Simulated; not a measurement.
# Zr2AlN3: from a guess to a relaxed structure, part 3 of 3

The task: take a trial cell of Zr2AlN3 to zero force and stress.

DFT PBE, scalar-relativistic, plane waves, PAW.

## (5) Full relaxation

The end of the coarse run is made exact in the group found at a tolerance of 0.06 Å and reduced to its primitive cell.

Input file input.yaml:

```yaml
crystal:
  lattice:
    - [2.8413784026, 1.6404705856, 2.7715078532]
    - [-2.8413784026, 1.6404705856, 2.7715078532]
    - [0.0, -3.2809411713, 2.7715078532]
  atoms:
    - { symbol: Zr, position: [0.8212334165, 0.8212334165, 0.8212334165] }
    - { symbol: Zr, position: [0.1787665835, 0.1787665835, 0.1787665835] }
    - { symbol: Al, position: [0.5, 0.5, 0.5] }
    - { symbol: "N", position: [0.5, 0.0, 0.5] }
    - { symbol: "N", position: [0.5, 0.5, 0.0] }
    - { symbol: "N", position: [0.0, 0.5, 0.5] }
basis:
  ecutwfc: 420
kpoints:
  mp_grid: { grid: [12, 12, 12] }
hamiltonian:
  xc: pbe
scf:
  occupations: { method: gaussian, width: 0.1 }
output:
  forces: true
  stress: true
  eigenvalues: true
relax:
  adjacent_minimum: "off"
  f_tol: 0.01
  max_steps: 80
  cell: { stress_tol: 0.05 }
```

Run with:

```
$ dft run input.yaml --threads 1 --pin off --max-ram 2560MiB --backend cpu --events-out ev --progress --plain --runs-dir out
```

Output:

```text
Warning: RAYON_NUM_THREADS=1 ignored (pool sized by the plan → 1); use --threads N
Engine: dft, x86_64-unknown-linux-gnu
Pseudopotentials: kind: paw
Pseudopotential: Zr, paw, valence charge 12, recommended cutoff 420 eV (normal), Zr.paw
Pseudopotential: Al, paw, valence charge 3, recommended cutoff 420 eV (normal), Al.paw
Pseudopotential: N, paw, valence charge 5, recommended cutoff 420 eV (normal), N.paw
Functional definition: PBE
  parameter kappa = 0.804
  parameter beta = 0.06672455060314922
  exchange = pbe_x(kappa = kappa, mu = beta*pi^2/3)
  correlation = pbe_c(beta = beta)
Crystal: 6 atoms, lattice volume = 77.511 Å³
Basis set: ecut = 420 eV, 1539 PW (Γ), exchange–correlation on 60×60×60 points (8 copies of the dense FFT grid, shifted against one another)
Bands: 27, of which v1, the nominal top of the filled ones, is band 21 counted from 1 (20 counted from 0)
Symmetry: 12 space group operations
Space group: R-3m (ITA 166), of the structure as read, at distance tolerance 4.3e-5 Å
k-points: 189 of 1728
Non-local potential: Zr, projectors of the file, l = 0: 3, l = 1: 2, l = 2: 2, l = 3: 2
Non-local potential: Al, projectors of the file, l = 0: 2, l = 1: 2, l = 2: 1
Non-local potential: N, projectors of the file, l = 0: 2, l = 1: 2, l = 2: 1
PAW form: soft (Blöchl's): semilocal exchange-correlation on the pseudo side does not see the compensation charge
PAW one-centre angular grid: Zr, 590 points (default); XC on 64 Gauss nodes
PAW one-centre angular grid: Al, 110 points (default); XC on 64 Gauss nodes
PAW one-centre angular grid: N, 110 points (default); XC on 64 Gauss nodes
Initial density: superposition of atomic densities (neutral atoms: chi_scale 0, normalization atom), corrected by the library's trained network
Initial wavefunctions: pseudopotential atomic-orbital guess
Functional: x = pbe(κ = 0.804, μ = 0.2195149727645171), c = pbe(β = 0.06672455060314922)
SCF iter   1: F=—  HF=-10060.479623 eV  |F-HF|=—  |Δ(HF+E_count)|=         —  Δρ=6.45e-3  dr2=3.36e-2  ethr=1.77e-3  ⟨swp⟩=5.5  Hψ=22725  notcnv=0
preconditioner: auto → Kerker (q_TF=auto, 2.463 Å⁻¹)  [metal: Δε(μ)=0.002 eV  Ē_g=8.572 eV  σ=0.100 eV  W_gap=0.01  n_scr=20 (ndim 8)  ℏωp=21.5 eV  f_vac=0.000  D(μ)=2.27/eV (n_scr^D=20)]
SCF iter   2: F=—  HF=-10060.475120 eV  |F-HF|=—  |Δ(HF+E_count)|=   4.50e-3  Δρ=3.65e-3  dr2=8.73e-3  ethr=8.00e-5  ⟨swp⟩=1.0  Hψ=6616  notcnv=0
SCF iter   3: F=—  HF=-10060.474459 eV  |F-HF|=—  |Δ(HF+E_count)|=   6.61e-4  Δρ=1.25e-3  dr2=1.84e-3  ethr=2.08e-5  ⟨swp⟩=2.9  Hψ=8576  notcnv=0
SCF iter   4: F=—  HF=-10060.474217 eV  |F-HF|=—  |Δ(HF+E_count)|=   2.42e-4  Δρ=3.67e-4  dr2=8.24e-5  ethr=4.37e-6  ⟨swp⟩=2.0  Hψ=6673  notcnv=0
SCF iter   5: F=—  HF=-10060.474606 eV  |F-HF|=—  |Δ(HF+E_count)|=   3.90e-4  Δρ=6.64e-5  dr2=4.11e-6  ethr=1.96e-7  ⟨swp⟩=2.3  Hψ=7838  notcnv=0
SCF iter   6: F=—  HF=-10060.474607 eV  |F-HF|=—  |Δ(HF+E_count)|=   5.30e-7  Δρ=1.47e-5  dr2=1.69e-7  ethr=9.78e-9  ⟨swp⟩=2.1  Hψ=7686  notcnv=0
SCF iter   7: F=-10060.474607 eV  HF=-10060.474607 eV  |F-HF|=2.92e-9  |Δ(HF+E_count)|=   3.33e-8  Δρ=3.00e-6  dr2=8.91e-9  ethr=2.38e-10  ⟨swp⟩=7.5  Hψ=19113  notcnv=0
SCF 1 converged in 7 iterations: F = -10060.474607 eV  dr2 = 8.91e-9
relax step   1: F+E_penalty+E_count = -10060.47460701 eV  Δ(F+E_penalty+E_count) = +0.000e0 eV  max|allowed force component| = 2.241e-2 eV/Å  Δτ_max = 0.0000 Å  P = +0.068 GPa  Ω = 77.511 Å³  (7 SCF iters, dr2 threshold 1.00e-7 eV, accepted)
Crystal: 6 atoms, lattice volume = 77.645 Å³
Initial density: handed on by an earlier stage of this run
Initial wavefunctions: those handed on with the density
iter 1 solved again at ethr=5.79e-7 eV; its pass at ethr=3.10e-3 eV (dr2=2.43e-4 eV) is discarded
SCF iter   1: F=—  HF=-10060.474247 eV  |F-HF|=—  |Δ(HF+E_count)|=         —  Δρ=5.98e-4  dr2=2.89e-4  ethr=5.79e-7  ⟨swp⟩=2.1  Hψ=26421  notcnv=0
preconditioner: auto → Kerker (q_TF=auto, 2.463 Å⁻¹)  [metal: Δε(μ)=0.004 eV  Ē_g=8.521 eV  σ=0.100 eV  W_gap=0.02  n_scr=20 (ndim 8)  ℏωp=21.5 eV  f_vac=0.000  D(μ)=2.26/eV (n_scr^D=20)]
SCF iter   2: F=—  HF=-10060.474198 eV  |F-HF|=—  |Δ(HF+E_count)|=   4.94e-5  Δρ=3.27e-4  dr2=9.36e-5  ethr=5.79e-7  ⟨swp⟩=1.0  Hψ=5103  notcnv=0
SCF iter   3: F=—  HF=-10060.474552 eV  |F-HF|=—  |Δ(HF+E_count)|=   3.54e-4  Δρ=7.44e-5  dr2=6.06e-6  ethr=2.23e-7  ⟨swp⟩=2.3  Hψ=7441  notcnv=0
SCF iter   4: F=—  HF=-10060.474550 eV  |F-HF|=—  |Δ(HF+E_count)|=   1.19e-6  Δρ=2.85e-5  dr2=7.41e-7  ethr=1.44e-8  ⟨swp⟩=2.0  Hψ=7072  notcnv=0
SCF iter   5: F=-10060.474550 eV  HF=-10060.474550 eV  |F-HF|=1.21e-8  |Δ(HF+E_count)|=   1.56e-7  Δρ=6.73e-6  dr2=3.47e-8  ethr=5.30e-10  ⟨swp⟩=4.3  Hψ=17112  notcnv=0
SCF 2 converged in 5 iterations: F = -10060.474550 eV  dr2 = 3.47e-8
relax step   2: F+E_penalty+E_count = -10060.47455023 eV  Δ(F+E_penalty+E_count) = +5.678e-5 eV  max|allowed force component| = 3.204e-2 eV/Å  Δτ_max = 0.0009 Å  P = -0.029 GPa  Ω = 77.645 Å³  energy of the carried Pulay correction = -3.103e-4 eV  (5 SCF iters, dr2 threshold 2.23e-7 eV, accepted)
Crystal: 6 atoms, lattice volume = 77.719 Å³
iter 1 solved again at ethr=1.65e-7 eV; its pass at ethr=3.10e-3 eV (dr2=6.94e-5 eV) is discarded
SCF iter   1: F=—  HF=-10060.474073 eV  |F-HF|=—  |Δ(HF+E_count)|=         —  Δρ=3.36e-4  dr2=7.37e-5  ethr=1.65e-7  ⟨swp⟩=2.5  Hψ=26369  notcnv=0
preconditioner: auto → Kerker (q_TF=auto, 2.462 Å⁻¹)  [metal: Δε(μ)=0.001 eV  Ē_g=8.520 eV  σ=0.100 eV  W_gap=0.01  n_scr=20 (ndim 8)  ℏωp=21.5 eV  f_vac=0.000  D(μ)=2.25/eV (n_scr^D=20)]
SCF iter   2: F=—  HF=-10060.474438 eV  |F-HF|=—  |Δ(HF+E_count)|=   3.65e-4  Δρ=1.70e-4  dr2=1.85e-5  ethr=1.65e-7  ⟨swp⟩=1.1  Hψ=5117  notcnv=0
SCF iter   3: F=—  HF=-10060.474436 eV  |F-HF|=—  |Δ(HF+E_count)|=   2.52e-6  Δρ=5.66e-5  dr2=3.01e-6  ethr=4.41e-8  ⟨swp⟩=2.6  Hψ=7838  notcnv=0
SCF iter   4: F=—  HF=-10060.474435 eV  |F-HF|=—  |Δ(HF+E_count)|=   5.11e-7  Δρ=1.40e-5  dr2=1.63e-7  ethr=7.17e-9  ⟨swp⟩=2.0  Hψ=6762  notcnv=0
SCF iter   5: F=-10060.474435 eV  HF=-10060.474435 eV  |F-HF|=1.26e-8  |Δ(HF+E_count)|=   8.56e-9  Δρ=4.51e-6  dr2=1.96e-8  ethr=1.53e-10  ⟨swp⟩=4.0  Hψ=17879  notcnv=0
SCF 3 converged in 5 iterations: F = -10060.474435 eV  dr2 = 1.96e-8
relax step   3: F+E_penalty+E_count = -10060.47443541 eV  Δ(F+E_penalty+E_count) = +1.148e-4 eV  max|allowed force component| = 4.074e-3 eV/Å  Δτ_max = 0.0019 Å  P = -0.081 GPa  Ω = 77.719 Å³  energy of the carried Pulay correction = -4.811e-4 eV  (5 SCF iters, dr2 threshold 6.42e-8 eV, accepted)
Crystal: 6 atoms, lattice volume = 77.673 Å³
iter 1 solved again at ethr=1.34e-8 eV; its pass at ethr=3.10e-3 eV (dr2=5.64e-6 eV) is discarded
SCF iter   1: F=—  HF=-10060.474182 eV  |F-HF|=—  |Δ(HF+E_count)|=         —  Δρ=1.03e-4  dr2=5.50e-6  ethr=1.34e-8  ⟨swp⟩=2.3  Hψ=25103  notcnv=0
preconditioner: auto → Kerker (q_TF=auto, 2.463 Å⁻¹)  [metal: Δε(μ)=0.003 eV  Ē_g=8.520 eV  σ=0.100 eV  W_gap=0.02  n_scr=20 (ndim 8)  ℏωp=21.5 eV  f_vac=0.000  D(μ)=2.26/eV (n_scr^D=20)]
SCF iter   2: F=—  HF=-10060.474558 eV  |F-HF|=—  |Δ(HF+E_count)|=   3.76e-4  Δρ=5.63e-5  dr2=1.70e-6  ethr=1.31e-8  ⟨swp⟩=2.1  Hψ=6658  notcnv=0
SCF iter   3: F=—  HF=-10060.474558 eV  |F-HF|=—  |Δ(HF+E_count)|=   1.99e-7  Δρ=1.83e-5  dr2=3.28e-7  ethr=4.04e-9  ⟨swp⟩=2.1  Hψ=7082  notcnv=0
SCF iter   4: F=-10060.474558 eV  HF=-10060.474558 eV  |F-HF|=4.15e-9  |Δ(HF+E_count)|=   5.50e-8  Δρ=5.09e-6  dr2=1.89e-8  ethr=9.29e-11  ⟨swp⟩=3.0  Hψ=20517  notcnv=0
SCF 4 converged in 4 iterations: F = -10060.474558 eV  dr2 = 1.89e-8
relax step   4: F+E_penalty+E_count = -10060.47455793 eV  Δ(F+E_penalty+E_count) = -1.225e-4 eV  max|allowed force component| = 5.373e-3 eV/Å  Δτ_max = 0.0007 Å  P = -0.034 GPa  Ω = 77.673 Å³  energy of the carried Pulay correction = -3.751e-4 eV  (4 SCF iters, dr2 threshold 3.90e-8 eV, accepted)
Initial wavefunctions: pseudopotential atomic-orbital guess (no wavefunctions were taken with the density)
iter 1 solved again at ethr=5.36e-8 eV; its pass at ethr=3.10e-3 eV (dr2=2.25e-5 eV) is discarded
SCF iter   1: F=—  HF=-10060.474533 eV  |F-HF|=—  |Δ(HF+E_count)|=         —  Δρ=1.53e-5  dr2=3.24e-8  ethr=5.36e-8  ⟨swp⟩=3.0  Hψ=37432  notcnv=0
SCF iter   2: F=—  HF=-10060.474909 eV  |F-HF|=—  |Δ(HF+E_count)|=   3.76e-4  Δρ=7.86e-6  dr2=1.76e-8  ethr=7.72e-11  ⟨swp⟩=2.5  Hψ=8992  notcnv=0
SCF iter   3: F=—  HF=-10060.474909 eV  |F-HF|=—  |Δ(HF+E_count)|=   3.20e-8  Δρ=3.58e-6  dr2=6.19e-9  ethr=4.19e-11  ⟨swp⟩=2.0  Hψ=7178  notcnv=0
SCF iter   4: F=—  HF=-10060.474909 eV  |F-HF|=—  |Δ(HF+E_count)|=   6.62e-9  Δρ=1.48e-6  dr2=1.81e-9  ethr=1.47e-11  ⟨swp⟩=2.0  Hψ=7008  notcnv=0
SCF iter   5: F=—  HF=-10060.474909 eV  |F-HF|=—  |Δ(HF+E_count)|=  2.93e-10  Δρ=3.87e-7  dr2=9.01e-11  ethr=4.30e-12  ⟨swp⟩=2.0  Hψ=7322  notcnv=0
SCF iter   6: F=-10060.474909 eV  HF=-10060.474909 eV  |F-HF|=0.00e0  |Δ(HF+E_count)|=  4.37e-11  Δρ=7.97e-8  dr2=3.89e-12  ethr=1.00e-12  ⟨swp⟩=4.0  Hψ=15694  notcnv=0
SCF 5 converged in 6 iterations: F = -10060.474909 eV  dr2 = 3.89e-12
relax step   5: F+E_penalty+E_count = -10060.47490926 eV  Δ(F+E_penalty+E_count) = -3.513e-4 eV  max|allowed force component| = 5.363e-3 eV/Å  Δτ_max = 0.0000 Å  P = -0.027 GPa  Ω = 77.673 Å³  stress off target by 4.31e-2 GPa  SCF on the basis re-selected at this cell (its energy is not comparable with the rows above)  (6 SCF iters)
basis re-selected at this cell: Δ(F+E_penalty+E_count) = -3.513e-4 eV, ΔP = +0.007 GPa vs the last step (what re-selecting the basis moved, of the pressure what is left beyond the Pulay correction that the steps carried, after the strain that the cell walked since its last selection, with what the two solves' SCF thresholds leave and, on support functions, any second-order correction that the steps lacked; it is no measure of the basis error at this ecutwfc). This SCF's stress stands 4.31e-2 GPa from its target on what of the cell is left free (relax.cell.stress_tol is 5.00e-2 GPa) and its largest allowed force component is 5.36e-3 eV/Å (relax.f_tol is 1.00e-2 eV/Å): within both
SCF converged after 6 iterations
Free energy (F): -10060.474909 eV
Harris-Foulkes:  -10060.474909 eV  (|F-HF|=0.00e0)
Internal energy: -10060.463633 eV  (E = F + TS)
E sigma→0 (E₀):  -10060.469271 eV
Entropy (-TS):   -0.011276 eV (-1.879 meV/atom)
Fermi energy:    13.578907 eV
--- Per-component energies (eV) ---
  E_band       = -139.507833
  E_kinetic    = 1088.255152
  E_local      = -1899.078607  (includes V_loc(G=0)·N_el)
  E_nonlocal   = 304.450187
  E_hartree    = 615.541568
  E_xc         = -546.644213
  E_vxc        = -644.535213  (∫ρ·V_xc dr)
  E_paw        = -6755.552916  (= ΣΔE_a)
  E_vpaw       = -219.682769  (= ΣTr[D̂ρ^β])
  E_aug_tail   = 0.000324  (compensation charges beyond the density's cutoff)
  E_ewald      = -2867.435127
  E_smearing   = -0.011276  (= −TS)
  E_closure    = 0.000000  (closes the sum)
  Σ components = -10060.474909   (vs F -10060.474909, Δ=0.00e0)
--- Forces (eV/Å), atoms counted from 1 ---
  atom   1  Zr    -0.00000000     0.00000000    -0.00536267
  atom   2  Zr    -0.00000000    -0.00000000     0.00536267
  atom   3  Al    -0.00000000     0.00000000     0.00000000
  atom   4  N      0.00000000    -0.00000000    -0.00000000
  atom   5  N     -0.00000000    -0.00000000    -0.00000000
  atom   6  N      0.00000000    -0.00000000     0.00000000
  max |Σ_I F_I| component: 3.47e-18 eV/Å
--- Stress (GPa, compression-positive) ---
       -0.018337      -0.000000       0.000000
       -0.000000      -0.018337       0.000000
        0.000000       0.000000      -0.043061
  P = ⅓ Tr σ = -0.0266 GPa (-0.266 kbar)
--- Band table (eV; the first three rows and the last of 189) ---
  k-point 0: bands = ["-35.9905", "-35.8774", "-14.3493", "-14.3493", "-14.3411", "-14.0782", "-14.0782", "-13.8539", "-2.6806", "-0.7039", "-0.7039", "6.4330", "6.4330", "7.0510", "8.3220", "8.3220", "10.6684", "10.9666", "10.9666", "11.4537", "12.0331", "13.1545", "13.1545", "13.5757", "14.3106", "16.4211", "16.4211"]
  k-point 1: bands = ["-35.9894", "-35.8785", "-14.3489", "-14.3466", "-14.3400", "-14.0823", "-14.0801", "-13.8576", "-2.6427", "-0.7271", "-0.7161", "6.4631", "6.4760", "7.0521", "8.3296", "8.3564", "10.5081", "10.7693", "10.8754", "11.2664", "12.1793", "13.2472", "13.3868", "13.7426", "14.4543", "16.4438", "16.4442"]
  k-point 2: bands = ["-35.9860", "-35.8815", "-14.3495", "-14.3392", "-14.3349", "-14.0942", "-14.0855", "-13.8673", "-2.5329", "-0.7974", "-0.7491", "6.5502", "6.6011", "7.0597", "8.3588", "8.4488", "10.0466", "10.4434", "10.5987", "10.9229", "12.5025", "13.4561", "13.8994", "14.1024", "14.8788", "16.4562", "16.4999"]
  k-point 188: bands = ["-35.9344", "-35.9270", "-14.4687", "-14.3645", "-14.3645", "-14.1160", "-14.1160", "-13.8197", "-1.2131", "-1.2131", "-1.1501", "4.0344", "8.3717", "8.3848", "8.3848", "9.1183", "9.1183", "10.3779", "10.3779", "12.2262", "12.2746", "14.0960", "14.0960", "15.4650", "15.4650", "16.3002", "16.3978"]
--- Relaxed structure (4 steps of the walk, 4 accepted, 1 SCFs on fresh bases) ---
  F+E_penalty+E_count = -10060.47490926 eV   max|allowed force component| = 5.363e-3 eV/Å   (the final SCF, on the basis selected at the relaxed cell)
  cell:  # Å, volume = 77.6731 Å³
    - [2.8459856031720614, 1.6431305540845413, 2.7683087433825206]
    - [-2.8459856031720614, 1.6431305540845413, 2.7683087433825206]
    - [2.165814152578196e-34, -3.2862611082190254, 2.7683087433528777]
  atoms:
    - { symbol: Zr, position: [0.8209840813952579, 0.8209840813952579, 0.8209840813952579] }
    - { symbol: Zr, position: [0.179015918604742, 0.179015918604742, 0.17901591860474197] }
    - { symbol: Al, position: [0.5, 0.5, 0.5] }
    - { symbol: N, position: [0.49999999999999994, -5.551115123125783e-17, 0.4999999999999999] }
    - { symbol: N, position: [0.49999999999999994, 0.49999999999999994, 0.0] }
    - { symbol: N, position: [-5.551115123125783e-17, 0.49999999999999994, 0.4999999999999999] }
```

Wall time 3.4 min (1 thread of Intel Xeon at 2.50GHz (Skylake/Cascade Lake), shared host); peak memory 0.61 GiB.

Step by step:

| step | E - E(step 1) (eV/cell) | largest force component (eV/Å) | pressure (GPa) | volume (Å³) |
| --- | --- | --- | --- | --- |
| 1 | 0.0000 | 0.0224 | 0.07 | 77.51 |
| 2 | 0.0001 | 0.0320 | -0.03 | 77.65 |
| 3 | 0.0002 | 0.0041 | -0.08 | 77.72 |
| 4 | 0.0000 | 0.0054 | -0.03 | 77.67 |
| 5 | -0.0003 | 0.0054 | -0.03 | 77.67 |

Step 1 is the start. Step 5 repeats the geometry before it on a plane-wave basis chosen anew for that cell, so its energy need not be comparable with the rows above.

Lengths and angles in the start's conventional setting:

|  | before | after | change |
| --- | --- | --- | --- |
| a (Å) | 5.683 | 5.692 | +0.2 % |
| b (Å) | 5.683 | 5.692 | +0.2 % |
| c (Å) | 8.315 | 8.305 | -0.1 % |
| volume (Å³/atom) | 12.92 | 12.95 | +0.2 % |
| shortest distance (Å) | 2.084 | 2.084 | 0.0 % |
| space group (0.01 Å) | R-3m | R-3m | same |

The run keeps the 12 symmetry operations of the start, so it could not have lowered the symmetry.

## (6) What came out

What follows sums up all 3 parts. Changes of volume or cell count from the first structure of part 1.

| quantity | value |
| --- | --- |
| symmetry at the end (tolerance 0.05 Å) | space group R-3m (No. 166) |
| conventional cell | a = 5.692 Å, b = 5.692 Å, c = 8.305 Å, α = 90.00°, β = 90.00°, γ = 120.00° |
| volume | 12.95 Å³/atom |
| energy over the elements (uncorrected; H, N, O, F and Cl as molecules) | -0.54 eV/atom |
| gap on the mesh | none (metal) |

**Reading.** The space group R-3m (No. 166) is kept, and the volume per atom shrinks by 9.1 % from the first guess. A negative formation energy is needed for stability but isn't enough; other structures and compounds were not set against it here. No finished test with a distortion of lower symmetry is shown, so the end may be a saddle point. Other magnetic orders were not searched.
